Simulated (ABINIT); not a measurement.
Runs of ABINIT 10.8.3 (patched build) on TiTeS. The structure is trigonal, space group P3m1 (No. 156). Conventional cell: a = 3.604 Å, b = 3.604 Å, c = 6.526 Å, α = 90.00°, β = 90.00°, γ = 120.00°. Te (site symmetry 3m) has 3 Ti at 2.80 Å as nearest neighbours. Ti (site symmetry 3m) has 3 S at 2.41 Å as nearest neighbours. Around S (site symmetry 3m) lie 3 Ti at 2.41 Å. The cell comes from a database or a generator and needn't be the stable form of this composition.

```csv
task,level,potentials or basis,cell,k mesh,cutoff (eV),cell freedom (optcell),cutoff smearing ecutsm (Ha),optimiser (ionmov),force stop (Ha/bohr),fine-grid cutoff,mesh quality,gap on the mesh (eV),pressure (GPa),relaxed volume (Å³/atom)
relaxation of cell and atoms,PBEsol,PseudoDojo NC SR PBEsol v0.4.1 standard,relaxed,5 × 5 × 2,1143,2,0.5,2,0.0005,-,coarse,none,0.0,(a)
relaxation of cell and atoms,LDA,JTH PAW LDA v2.0,relaxed,9 × 9 × 4,544,2,0.5,2,0.0001,1088.46 eV,not flagged,none,0.0,21.32
band structure,PBEsol,PseudoDojo NC SR PBEsol v0.4.1 standard,as given,9 × 9 × 4,1143,-,-,-,-,-,not flagged,none,-2.6,-
band structure,TB-mBJ,JTH PAW LDA v2.0,as given,8 × 8 × 3,653,-,-,-,-,1251.72 eV,not flagged,none,-,-
```

Alike in all rows: no spin polarisation; smearing fermi-dirac 0.05 eV.

Question: Fill in the values left out.

Answer: (a) 22.50.

Caveats: some runs use coarse meshes; this functional lacks dispersion, which binds the layers, so the pressure and a relaxed spacing across them are unreliable (some runs); the constant c of TB-mBJ comes from the pseudo density here, which moves gaps by up to 0.3 eV between sets of potentials (some runs); the PAW data sets were made with another functional, which shifts forces and pressure a little (some runs).

A k mesh can miss the band edges, and the runs leave out spin-orbit coupling on Te.

A gap of «none» marks a metal or a gap under the smearing width.

Not every run made on this cell is shown here.

Wall-clock times with 3 atoms in the input: PBEsol band structure, 11 min; LDA cell relaxation, 13 min; TB-mBJ band structure, 15 min; PBEsol cell relaxation, 16 min. They ran on one thread of various Arm Neoverse and Intel Xeon processors. Launch command: `abinit run.abi > log 2>&1`. Each time covers all that its run computed. The hosts were shared with other jobs.
